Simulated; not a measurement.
**C6H19HfN3O: one molecule under many settings**

Aim: run C6H19HfN3O under a spread of inputs, and see what each costs and gives.

The runs use an electronic-structure code, Gaussian basis; the settings change from run to run.

## (1) The relaxed structure

The structure was relaxed beforehand with PBE0-D4 in a triple-zeta def2 set. Hf takes a core potential in def2 sets; no spin-orbit term is included.

SMILES `C[N](C)[Hf]([OH])([N](C)C)[N](C)C`, 30 atoms, charge 0, spin multiplicity 1.

Atoms are counted from 1 here; the program's logs count them from 0.

Bond lengths: C1–N2 1.443 Å, C1–H12 1.101 Å, C1–H13 1.096 Å, C1–H14 1.101 Å, N2–C3 1.440 Å, N2–Hf4 2.046 Å, C3–H15 1.092 Å, C3–H16 1.101 Å, C3–H17 1.101 Å, Hf4–O5 1.952 Å, Hf4–N6 2.046 Å, Hf4–N9 2.049 Å, O5–H18 0.951 Å, N6–C7 1.439 Å, N6–C8 1.443 Å, C7–H19 1.101 Å, C7–H20 1.092 Å, C7–H21 1.101 Å and more. Angles: N2–C1–H12 111.8°, N2–C1–H13 111.1°, N2–C1–H14 112.0°, H12–C1–H13 107.2°, H12–C1–H14 107.3°, H13–C1–H14 107.1°, C1–N2–C3 112.1°, C1–N2–Hf4 119.3°, C3–N2–Hf4 128.5°, N2–C3–H15 110.6°, N2–C3–H16 111.7°, N2–C3–H17 111.8°, H15–C3–H16 107.8°, H15–C3–H17 107.7°, H16–C3–H17 106.9°, N2–Hf4–O5 111.2°, N2–Hf4–N6 106.0°, N2–Hf4–N9 107.9° and more.

## (2) wB97X-V/ANO-RCC-VTZP

This run has coordinates scaled by 0.96, high accuracy.

Input file in.yaml:

```yaml
crystal:
  periodic: [false, false, false]
  atoms:
    - {symbol: C, position_ang: [-2.869060, -0.615791, -0.522961]}
    - {symbol: N, position_ang: [-1.549196, -0.957285, -0.277061]}
    - {symbol: C, position_ang: [-1.419787, -2.269666, 0.137863]}
    - {symbol: Hf, position_ang: [-0.135036, 0.362129, -0.620266]}
    - {symbol: O, position_ang: [-0.448459, 1.293627, -2.215705]}
    - {symbol: N, position_ang: [-0.072059, 1.512730, 0.970378]}
    - {symbol: C, position_ang: [-0.791714, 1.461712, 2.148473]}
    - {symbol: C, position_ang: [0.799752, 2.589131, 0.933862]}
    - {symbol: N, position_ang: [1.583173, -0.594126, -0.681760]}
    - {symbol: C, position_ang: [2.006922, -1.186274, -1.860515]}
    - {symbol: C, position_ang: [2.509232, -0.739852, 0.334603]}
    - {symbol: H, position_ang: [-3.465433, -0.701808, 0.345216]}
    - {symbol: H, position_ang: [-2.947081, 0.378987, -0.856928]}
    - {symbol: H, position_ang: [-3.305247, -1.228257, -1.265475]}
    - {symbol: H, position_ang: [-0.411418, -2.508491, 0.298889]}
    - {symbol: H, position_ang: [-1.942139, -2.447280, 1.039413]}
    - {symbol: H, position_ang: [-1.801235, -2.947768, -0.577946]}
    - {symbol: H, position_ang: [-0.593267, 1.984104, -2.794603]}
    - {symbol: H, position_ang: [-0.158003, 1.365691, 2.989177]}
    - {symbol: H, position_ang: [-1.444658, 0.641619, 2.144054]}
    - {symbol: H, position_ang: [-1.367833, 2.335707, 2.296693]}
    - {symbol: H, position_ang: [1.337580, 2.611680, 0.028032]}
    - {symbol: H, position_ang: [1.512803, 2.545234, 1.712706]}
    - {symbol: H, position_ang: [0.296049, 3.514112, 1.019617]}
    - {symbol: H, position_ang: [1.303042, -1.045610, -2.629135]}
    - {symbol: H, position_ang: [2.147202, -2.227684, -1.748897]}
    - {symbol: H, position_ang: [2.922964, -0.781677, -2.198544]}
    - {symbol: H, position_ang: [3.445517, -0.321867, 0.076319]}
    - {symbol: H, position_ang: [2.680465, -1.757211, 0.565202]}
    - {symbol: H, position_ang: [2.176935, -0.265805, 1.209299]}
basis:
  gaussian: {orbitals: ANO-RCC-VTZP}
hamiltonian: {xc: {name: wB97X-V}}
accuracy: high
output: {forces: true}
```

Run with:

```bash
dft run in.yaml --threads 11 --pin off --events-out ev --progress --plain --max-ram 166912MiB --backend cuda --devices 0, --max-vram 75GiB
```

What it wrote (excerpt; [...] marks lines left out):

```text
Functional definition: wB97X-V
  name "wB97X-V"
  cite "Mardirossian & Head-Gordon, Phys. Chem. Chem. Phys. 16, 9904 (2014) doi:10.1039/C3CP54374A"
  cite "Becke, J. Chem. Phys. 107, 8554 (1997) doi:10.1063/1.475007"
  cite "Vydrov & Van Voorhis, J. Chem. Phys. 133, 244103 (2010) doi:10.1063/1.3521275"
[...]
      + integral(e_c_pw_opposite_spin*poly(b97_u_opposite, cos0, cos1)) + vv10(b, c)
12903 factors; integrals over basis functions are off by at most 5.7e-9 eV
1352 factors; integrals over basis functions are off by at most 1.8e-9 eV
[...]
mean field -423410.56395267 eV, -15560.0512272726 hartree, gradient 5.4e-8 eV, S^2 0.000000; 0 other end points of the search recorded, 0 dependent functions left out
[...]
reference -423410.56395201 eV, -15560.0512272483 hartree; 78, 78 occupied and 592, 592 virtual orbitals, 12903 factors
Total energy: -423410.56395201 eV, -15560.0512272483 hartree
Relativity: scalar
Atom 0 at    -2.869060    -0.615791    -0.522961 Å, force    -0.756658     0.332323    -0.164390 eV/Å
Atom 1 at    -1.549196    -0.957285    -0.277061 Å, force     1.010911     0.669554    -0.099428 eV/Å
Atom 2 at    -1.419787    -2.269666     0.137863 Å, force     0.185772    -0.840523     0.289768 eV/Å
Atom 3 at    -0.135036     0.362129    -0.620266 Å, force     0.057123    -0.165905     0.201202 eV/Å
Atom 4 at    -0.448459     1.293627    -2.215705 Å, force     0.009533    -0.615743    -0.332475 eV/Å
[...]
Atom 14 at    -0.411418    -2.508491     0.298889 Å, force     1.634842    -0.523386     0.308842 eV/Å
Atom 15 at    -1.942139    -2.447280     1.039413 Å, force    -0.814643    -0.355711     1.443658 eV/Å
Atom 16 at    -1.801235    -2.947768    -0.577946 Å, force    -0.593227    -1.137267    -1.101448 eV/Å
Atom 17 at    -0.593267     1.984104    -2.794603 Å, force    -0.401536     1.835230    -1.645176 eV/Å
Atom 18 at    -0.158003     1.365691     2.989177 Å, force     0.956045    -0.155151     1.390029 eV/Å
Atom 19 at    -1.444658     0.641619     2.144054 Å, force    -1.128340    -1.325858     0.120824 eV/Å
Atom 20 at    -1.367833     2.335707     2.296693 Å, force    -0.943869     1.370175     0.299342 eV/Å
Atom 21 at     1.337580     2.611680     0.028032 Å, force     0.940294     0.139578    -1.441529 eV/Å
Atom 22 at     1.512803     2.545234     1.712706 Å, force     1.169523    -0.013414     1.227075 eV/Å
Atom 23 at     0.296049     3.514112     1.019617 Å, force    -0.746506     1.510029     0.134145 eV/Å
Atom 24 at     1.303042    -1.045610    -2.629135 Å, force    -1.084217     0.160176    -1.339297 eV/Å
Atom 25 at     2.147202    -2.227684    -1.748897 Å, force     0.245474    -1.674179     0.112270 eV/Å
Atom 26 at     2.922964    -0.781677    -2.198544 Å, force     1.462194     0.605650    -0.593897 eV/Å
Atom 27 at     3.445517    -0.321867     0.076319 Å, force     1.522580     0.647485    -0.350996 eV/Å
Atom 28 at     2.680465    -1.757211     0.565202 Å, force     0.322143    -1.610319     0.421752 eV/Å
Atom 29 at     2.176935    -0.265805     1.209299 Å, force    -0.435697     0.741705     1.516964 eV/Å
Dipole moment:    -0.016684     0.150164    -0.037297 e Å
```

Run time: 2.2 min. Hardware: 1 × H100 with 11 threads of AMD EPYC 7R13, shared host; peak host memory 5.5 GiB.

Largest force 2.497 eV/Å, dipole 0.75 D.

## (3) revPBE/def2-SVP

Set apart from the defaults: atoms shaken by 0.08 Å, a point charge of 1.00 e beside it, D3(BJ) with three-body dispersion.

Input file in.yaml:

```yaml
crystal:
  periodic: [false, false, false]
  atoms:
    - {symbol: C, position_ang: [-3.012483, -0.581900, -0.447803]}
    - {symbol: N, position_ang: [-1.573162, -1.117984, -0.392990]}
    - {symbol: C, position_ang: [-1.483493, -2.331677, 0.202678]}
    - {symbol: Hf, position_ang: [-0.040197, 0.347558, -0.557037]}
    - {symbol: O, position_ang: [-0.445853, 1.338723, -2.351123]}
    - {symbol: N, position_ang: [-0.229053, 1.607130, 1.092171]}
    - {symbol: C, position_ang: [-0.694235, 1.571632, 2.313487]}
    - {symbol: C, position_ang: [0.856000, 2.744958, 0.859677]}
    - {symbol: N, position_ang: [1.508888, -0.665128, -0.727463]}
    - {symbol: C, position_ang: [2.170410, -1.094407, -2.018529]}
    - {symbol: C, position_ang: [2.595209, -0.798709, 0.377790]}
    - {symbol: H, position_ang: [-3.538247, -0.735770, 0.244483]}
    - {symbol: H, position_ang: [-3.101978, 0.440745, -0.882404]}
    - {symbol: H, position_ang: [-3.425633, -1.345899, -1.312659]}
    - {symbol: H, position_ang: [-0.367307, -2.708946, 0.206269]}
    - {symbol: H, position_ang: [-2.057615, -2.636992, 1.168682]}
    - {symbol: H, position_ang: [-1.879724, -3.060757, -0.638290]}
    - {symbol: H, position_ang: [-0.504923, 2.053733, -2.845009]}
    - {symbol: H, position_ang: [-0.221508, 1.353373, 2.935356]}
    - {symbol: H, position_ang: [-1.649497, 0.500461, 2.353409]}
    - {symbol: H, position_ang: [-1.460209, 2.603288, 2.323895]}
    - {symbol: H, position_ang: [1.403206, 2.760205, 0.019223]}
    - {symbol: H, position_ang: [1.681224, 2.656830, 1.832550]}
    - {symbol: H, position_ang: [0.183409, 3.621385, 0.994606]}
    - {symbol: H, position_ang: [1.352003, -1.226005, -2.735054]}
    - {symbol: H, position_ang: [2.192249, -2.283188, -1.818640]}
    - {symbol: H, position_ang: [3.019908, -0.694853, -2.345911]}
    - {symbol: H, position_ang: [3.583177, -0.234147, 0.240302]}
    - {symbol: H, position_ang: [2.789984, -1.854214, 0.382619]}
    - {symbol: H, position_ang: [2.368883, -0.344050, 1.173352]}
basis:
  gaussian: {orbitals: def2-SVP, point_charges: [{charge: 1.00, position_ang: [7.023, 0.183, 0.432]}]}
hamiltonian: {xc: {name: revPBE}, dispersion: d3bjatm}
```

Run with:

```bash
dft run in.yaml --threads 11 --pin off --events-out ev --progress --plain --max-ram 166912MiB --backend cpu
```

What it wrote:

```text
Functional definition: revPBE
  name "revPBE"
  cite "Zhang & Yang, Phys. Rev. Lett. 80, 890 (1998) doi:10.1103/PhysRevLett.80.890"
  cite "Perdew, Burke & Ernzerhof, Phys. Rev. Lett. 77, 3865 (1996) doi:10.1103/PhysRevLett.77.3865"
  parameter kappa = 1.245
  parameter beta = 0.06672455060314922
  exchange = pbe_x(kappa = kappa, mu = beta*pi^2/3)
  correlation = pbe_c(beta = beta)
3023 factors; their error is unknown
mean field evaluation 1: about -14298.4298 eV, gradient 1.3e2 eV
mean field evaluation 2: about -14075.3064 eV, gradient 3.1e2 eV
mean field evaluation 4: about -14334.4847 eV, gradient 3.0e1 eV
mean field evaluation 8: about -14336.5387 eV, gradient 8.0e-1 eV
mean field evaluation 16: about -14336.3634 eV, gradient 4.1e-3 eV
mean field -14336.36344872 eV, -526.8516392043 hartree, gradient 6.0e-5 eV, S^2 0.000000; 0 other end points of the search recorded, 0 dependent functions left out
reference -14336.36355497 eV, -526.8516431088 hartree; 48, 48 occupied and 219, 219 virtual orbitals, 3023 factors
Total energy: -14338.22237404 eV, -526.9199534496 hartree
```

Run time: 2.1 s. Hardware: 11 threads of AMD EPYC 7R13, shared host; peak memory 0.58 GiB.

## (4) B2GP-PLYP/def2-SVP

Set apart from the defaults: coordinates scaled by 0.96.

Input file in.yaml:

```yaml
crystal:
  periodic: [false, false, false]
  atoms:
    - {symbol: C, position_ang: [-2.869060, -0.615791, -0.522961]}
    - {symbol: N, position_ang: [-1.549196, -0.957285, -0.277061]}
    - {symbol: C, position_ang: [-1.419787, -2.269666, 0.137863]}
    - {symbol: Hf, position_ang: [-0.135036, 0.362129, -0.620266]}
    - {symbol: O, position_ang: [-0.448459, 1.293627, -2.215705]}
    - {symbol: N, position_ang: [-0.072059, 1.512730, 0.970378]}
    - {symbol: C, position_ang: [-0.791714, 1.461712, 2.148473]}
    - {symbol: C, position_ang: [0.799752, 2.589131, 0.933862]}
    - {symbol: N, position_ang: [1.583173, -0.594126, -0.681760]}
    - {symbol: C, position_ang: [2.006922, -1.186274, -1.860515]}
    - {symbol: C, position_ang: [2.509232, -0.739852, 0.334603]}
    - {symbol: H, position_ang: [-3.465433, -0.701808, 0.345216]}
    - {symbol: H, position_ang: [-2.947081, 0.378987, -0.856928]}
    - {symbol: H, position_ang: [-3.305247, -1.228257, -1.265475]}
    - {symbol: H, position_ang: [-0.411418, -2.508491, 0.298889]}
    - {symbol: H, position_ang: [-1.942139, -2.447280, 1.039413]}
    - {symbol: H, position_ang: [-1.801235, -2.947768, -0.577946]}
    - {symbol: H, position_ang: [-0.593267, 1.984104, -2.794603]}
    - {symbol: H, position_ang: [-0.158003, 1.365691, 2.989177]}
    - {symbol: H, position_ang: [-1.444658, 0.641619, 2.144054]}
    - {symbol: H, position_ang: [-1.367833, 2.335707, 2.296693]}
    - {symbol: H, position_ang: [1.337580, 2.611680, 0.028032]}
    - {symbol: H, position_ang: [1.512803, 2.545234, 1.712706]}
    - {symbol: H, position_ang: [0.296049, 3.514112, 1.019617]}
    - {symbol: H, position_ang: [1.303042, -1.045610, -2.629135]}
    - {symbol: H, position_ang: [2.147202, -2.227684, -1.748897]}
    - {symbol: H, position_ang: [2.922964, -0.781677, -2.198544]}
    - {symbol: H, position_ang: [3.445517, -0.321867, 0.076319]}
    - {symbol: H, position_ang: [2.680465, -1.757211, 0.565202]}
    - {symbol: H, position_ang: [2.176935, -0.265805, 1.209299]}
basis:
  gaussian: {orbitals: def2-SVP}
hamiltonian: {xc: {name: B2GP-PLYP}}
output: {forces: true}
```

Same command.

What it wrote (excerpt; [...] marks lines left out):

```text
Functional definition: B2GP-PLYP
  name "B2GP-PLYP"
  cite "Karton, Tarnopolsky, Lamère, Schatz & Martin, J. Phys. Chem. A 112, 12868 (2008) doi:10.1021/jp801805p"
  cite "Becke, Phys. Rev. A 38, 3098 (1988) doi:10.1103/PhysRevA.38.3098"
  cite "Lee, Yang & Parr, Phys. Rev. B 37, 785 (1988) doi:10.1103/PhysRevB.37.785"
[...]
2725 factors; integrals over basis functions are off by at most 1.3e-3 eV
[...]
mean field -14305.73986030 eV, -525.7262430874 hartree, gradient 5.9e-6 eV, S^2 0.000000; 0 other end points of the search recorded, 0 dependent functions left out
10 core orbitals not correlated: weight in the atoms' cores, before any rotation towards them, 1.000 or more for the frozen orbitals, at most 0.000 for the correlated occupied ones
reference -14305.74004758 eV, -525.7262499698 hartree; 38, 38 occupied and 219, 219 virtual orbitals, 2725 factors
[...]
Atom 20 at    -1.367833     2.335707     2.296693 Å, force    -1.086839     1.559731     0.362575 eV/Å
Atom 21 at     1.337580     2.611680     0.028032 Å, force     1.068383     0.154265    -1.633555 eV/Å
Atom 22 at     1.512803     2.545234     1.712706 Å, force     1.344894     0.004264     1.393921 eV/Å
Atom 23 at     0.296049     3.514112     1.019617 Å, force    -0.833543     1.742905     0.155897 eV/Å
Atom 24 at     1.303042    -1.045610    -2.629135 Å, force    -1.243669     0.177149    -1.515418 eV/Å
Atom 25 at     2.147202    -2.227684    -1.748897 Å, force     0.290612    -1.913489     0.108328 eV/Å
Atom 26 at     2.922964    -0.781677    -2.198544 Å, force     1.678851     0.677260    -0.694626 eV/Å
Atom 27 at     3.445517    -0.321867     0.076319 Å, force     1.750309     0.734937    -0.382224 eV/Å
Atom 28 at     2.680465    -1.757211     0.565202 Å, force     0.383543    -1.832310     0.493713 eV/Å
Atom 29 at     2.176935    -0.265805     1.209299 Å, force    -0.498087     0.847598     1.726410 eV/Å
Dipole moment:    -0.019773     0.155005    -0.035919 e Å
```

It took 17 s on 11 threads of AMD EPYC 7R13, shared host; peak memory 1.4 GiB.

Largest force 2.819 eV/Å, dipole 0.77 D.

## (5) r2SCANh/def2-SVP

This run has multiplicity 3, atoms shaken by 0.15 Å, a grid of angular degree 47, finite nuclei, D3(BJ) dispersion, the search for lower states set to off.

Input file in.yaml:

```yaml
crystal:
  periodic: [false, false, false]
  atoms:
    - {symbol: C, position_ang: [-2.711957, -0.707779, -0.179022]}
    - {symbol: N, position_ang: [-1.571564, -1.013616, -0.321698]}
    - {symbol: C, position_ang: [-1.687798, -2.162472, 0.038997]}
    - {symbol: Hf, position_ang: [0.027551, 0.269213, -0.668553]}
    - {symbol: O, position_ang: [-0.545285, 1.480635, -2.388865]}
    - {symbol: N, position_ang: [-0.019941, 1.628231, 1.292861]}
    - {symbol: C, position_ang: [-0.995889, 1.664911, 2.096758]}
    - {symbol: C, position_ang: [0.777541, 2.729116, 0.981986]}
    - {symbol: N, position_ang: [1.537956, -0.872027, -0.682466]}
    - {symbol: C, position_ang: [2.060501, -1.353434, -2.054669]}
    - {symbol: C, position_ang: [2.571354, -0.498107, 0.339412]}
    - {symbol: H, position_ang: [-3.631675, -0.697364, 0.183889]}
    - {symbol: H, position_ang: [-2.866472, 0.807650, -0.904067]}
    - {symbol: H, position_ang: [-3.400195, -1.348438, -1.428013]}
    - {symbol: H, position_ang: [-0.600990, -2.608266, 0.228185]}
    - {symbol: H, position_ang: [-2.094399, -2.904750, 0.960212]}
    - {symbol: H, position_ang: [-2.049573, -3.221348, -0.596670]}
    - {symbol: H, position_ang: [-0.629246, 2.156615, -3.016860]}
    - {symbol: H, position_ang: [-0.031455, 1.448632, 3.209604]}
    - {symbol: H, position_ang: [-1.615476, 0.556484, 2.430077]}
    - {symbol: H, position_ang: [-1.361078, 2.756339, 2.531325]}
    - {symbol: H, position_ang: [1.311571, 2.899644, 0.139158]}
    - {symbol: H, position_ang: [1.554987, 2.700642, 1.550816]}
    - {symbol: H, position_ang: [0.571060, 3.831819, 0.884163]}
    - {symbol: H, position_ang: [1.187529, -0.938246, -2.720626]}
    - {symbol: H, position_ang: [2.103418, -2.391195, -1.765942]}
    - {symbol: H, position_ang: [2.891947, -0.834842, -2.469221]}
    - {symbol: H, position_ang: [3.575313, -0.377594, -0.132464]}
    - {symbol: H, position_ang: [2.857297, -1.855191, 0.439732]}
    - {symbol: H, position_ang: [2.655173, -0.099141, 1.416923]}
basis:
  gaussian: {orbitals: def2-SVP, final_grid: {core_spheres: 20, valence_spheres: 16, degree: 47}, nuclear_model: gaussian}
magnetization: {spin_polarized: true, initial_magnetization: 2}
hamiltonian: {xc: {name: r2SCANh}, dispersion: d3bj}
scf: {lower_state_search: off}
output: {forces: true}
```

Same command.

What it wrote (excerpt; [...] marks lines left out):

```text
Warning: the engine holds no damping parameters fitted to this dispersion correction and functional, so the run takes those fitted to r2scanh beside the three-body term, which d3bj leaves out (hamiltonian.dispersion, under Limitations)
Functional definition: r2SCANh
  name "r2SCANh"
  cite "Bursch, Neugebauer, Ehlert & Grimme, J. Chem. Phys. 156, 134105 (2022) doi:10.1063/5.0086040"
  cite "Furness, Kaplan, Ning, Perdew & Sun, J. Phys. Chem. Lett. 11, 8208 (2020) doi:10.1021/acs.jpclett.0c02405"
  cite "Furness, Kaplan, Ning, Perdew & Sun, J. Phys. Chem. Lett. 11, 9248 (2020) doi:10.1021/acs.jpclett.0c03077"
  parent r2scan
[...]
2742 factors; integrals over basis functions are off by at most 1.6e-3 eV
[...]
mean field -14319.61050336 eV, -526.2359798179 hartree, gradient 4.9e-6 eV, S^2 2.032483; 0 other end points of the search recorded, 0 dependent functions left out
[...]
reference -14319.61053606 eV, -526.2359810195 hartree; 49, 47 occupied and 218, 220 virtual orbitals, 2742 factors
[...]
Atom 20 at    -1.361078     2.756339     2.531325 Å, force     0.207895    -2.705274    -1.186775 eV/Å
Atom 21 at     1.311571     2.899644     0.139158 Å, force     1.430344    -1.927581    -4.446308 eV/Å
Atom 22 at     1.554987     2.700642     1.550816 Å, force     5.388806    -0.177924     4.929193 eV/Å
Atom 23 at     0.571060     3.831819     0.884163 Å, force    -1.987964    -0.447678     1.619968 eV/Å
Atom 24 at     1.187529    -0.938246    -2.720626 Å, force     1.207897    -1.819655     0.509204 eV/Å
Atom 25 at     2.103418    -2.391195    -1.765942 Å, force     0.432256    -1.090513    -1.470054 eV/Å
Atom 26 at     2.891947    -0.834842    -2.469221 Å, force     1.548162     0.329043     0.168635 eV/Å
Atom 27 at     3.575313    -0.377594    -0.132464 Å, force    -0.659649     1.063131    -0.028845 eV/Å
Atom 28 at     2.857297    -1.855191     0.439732 Å, force     0.023549     2.970695     1.232594 eV/Å
Atom 29 at     2.655173    -0.099141     1.416923 Å, force    -1.509937    -0.388612    -1.582530 eV/Å
Dipole moment:     0.987555     0.856094     1.004731 e Å
Checks for a lower state left out: stability, starts, cluster_reference, orbital_swaps, neighbouring_geometries, increment
```

Wall time 17 s (11 threads of AMD EPYC 7R13, shared host); peak memory 1.2 GiB.

Largest force 23.414 eV/Å, dipole 7.92 D, ⟨S²⟩ 2.032.

## (6) PBEsol/def2-TZVPP

Input file in.yaml:

```yaml
crystal:
  periodic: [false, false, false]
  atoms:
    - {symbol: C, position_ang: [-2.988604, -0.641449, -0.544751]}
    - {symbol: N, position_ang: [-1.613746, -0.997171, -0.288605]}
    - {symbol: C, position_ang: [-1.478945, -2.364236, 0.143608]}
    - {symbol: Hf, position_ang: [-0.140662, 0.377217, -0.646110]}
    - {symbol: O, position_ang: [-0.467145, 1.347528, -2.308026]}
    - {symbol: N, position_ang: [-0.075062, 1.575760, 1.010811]}
    - {symbol: C, position_ang: [-0.824702, 1.522617, 2.237993]}
    - {symbol: C, position_ang: [0.833075, 2.697012, 0.972773]}
    - {symbol: N, position_ang: [1.649139, -0.618881, -0.710167]}
    - {symbol: C, position_ang: [2.090544, -1.235702, -1.938037]}
    - {symbol: C, position_ang: [2.613784, -0.770679, 0.348545]}
    - {symbol: H, position_ang: [-3.609826, -0.731050, 0.359600]}
    - {symbol: H, position_ang: [-3.069876, 0.394778, -0.892633]}
    - {symbol: H, position_ang: [-3.442966, -1.279435, -1.318203]}
    - {symbol: H, position_ang: [-0.428560, -2.613012, 0.311343]}
    - {symbol: H, position_ang: [-2.023061, -2.549250, 1.082721]}
    - {symbol: H, position_ang: [-1.876286, -3.070591, -0.602027]}
    - {symbol: H, position_ang: [-0.617987, 2.066775, -2.911045]}
    - {symbol: H, position_ang: [-0.164587, 1.422595, 3.113726]}
    - {symbol: H, position_ang: [-1.504852, 0.668353, 2.233390]}
    - {symbol: H, position_ang: [-1.424826, 2.433028, 2.392388]}
    - {symbol: H, position_ang: [1.393312, 2.720500, 0.029200]}
    - {symbol: H, position_ang: [1.575837, 2.651285, 1.784069]}
    - {symbol: H, position_ang: [0.308384, 3.660533, 1.062101]}
    - {symbol: H, position_ang: [1.357335, -1.089177, -2.738682]}
    - {symbol: H, position_ang: [2.236669, -2.320504, -1.821768]}
    - {symbol: H, position_ang: [3.044754, -0.814247, -2.290150]}
    - {symbol: H, position_ang: [3.589080, -0.335278, 0.079499]}
    - {symbol: H, position_ang: [2.792151, -1.830428, 0.588752]}
    - {symbol: H, position_ang: [2.267640, -0.276880, 1.259687]}
basis:
  gaussian: {orbitals: def2-TZVPP}
hamiltonian: {xc: {name: PBEsol}}
```

Run with:

```bash
dft run in.yaml --threads 11 --pin off --events-out ev --progress --plain --max-ram 166912MiB --backend cuda --devices 0, --max-vram 75GiB
```

What it wrote:

```text
Functional definition: PBEsol
  name "PBEsol"
  cite "Perdew et al., Phys. Rev. Lett. 100, 136406 (2008) doi:10.1103/PhysRevLett.100.136406"
  cite "Perdew, Burke & Ernzerhof, Phys. Rev. Lett. 77, 3865 (1996) doi:10.1103/PhysRevLett.77.3865"
  parent pbesol
  exchange = pbesol_x
  correlation = pbesol_c
3175 factors; their error is unknown
mean field evaluation 1: about -14245.5798 eV, gradient 1.5e2 eV
mean field evaluation 2: about -14010.4337 eV, gradient 3.4e2 eV
mean field evaluation 4: about -14290.9677 eV, gradient 3.6e1 eV
mean field evaluation 8: about -14293.9149 eV, gradient 5.4e-1 eV
mean field evaluation 16: about -14293.8456 eV, gradient 1.5e-2 eV
mean field -14293.84562442 eV, -525.2891379810 hartree, gradient 5.0e-5 eV, S^2 0.000000; 0 other end points of the search recorded, 0 dependent functions left out
reference -14293.84570098 eV, -525.2891407943 hartree; 48, 48 occupied and 584, 584 virtual orbitals, 3175 factors
Total energy: -14293.84570098 eV, -525.2891407943 hartree
```

Wall time 2.6 s (1 × H100 with 11 threads of AMD EPYC 7R13, shared host); peak host memory 1.2 GiB.

(Continued in part 2 of 2.)
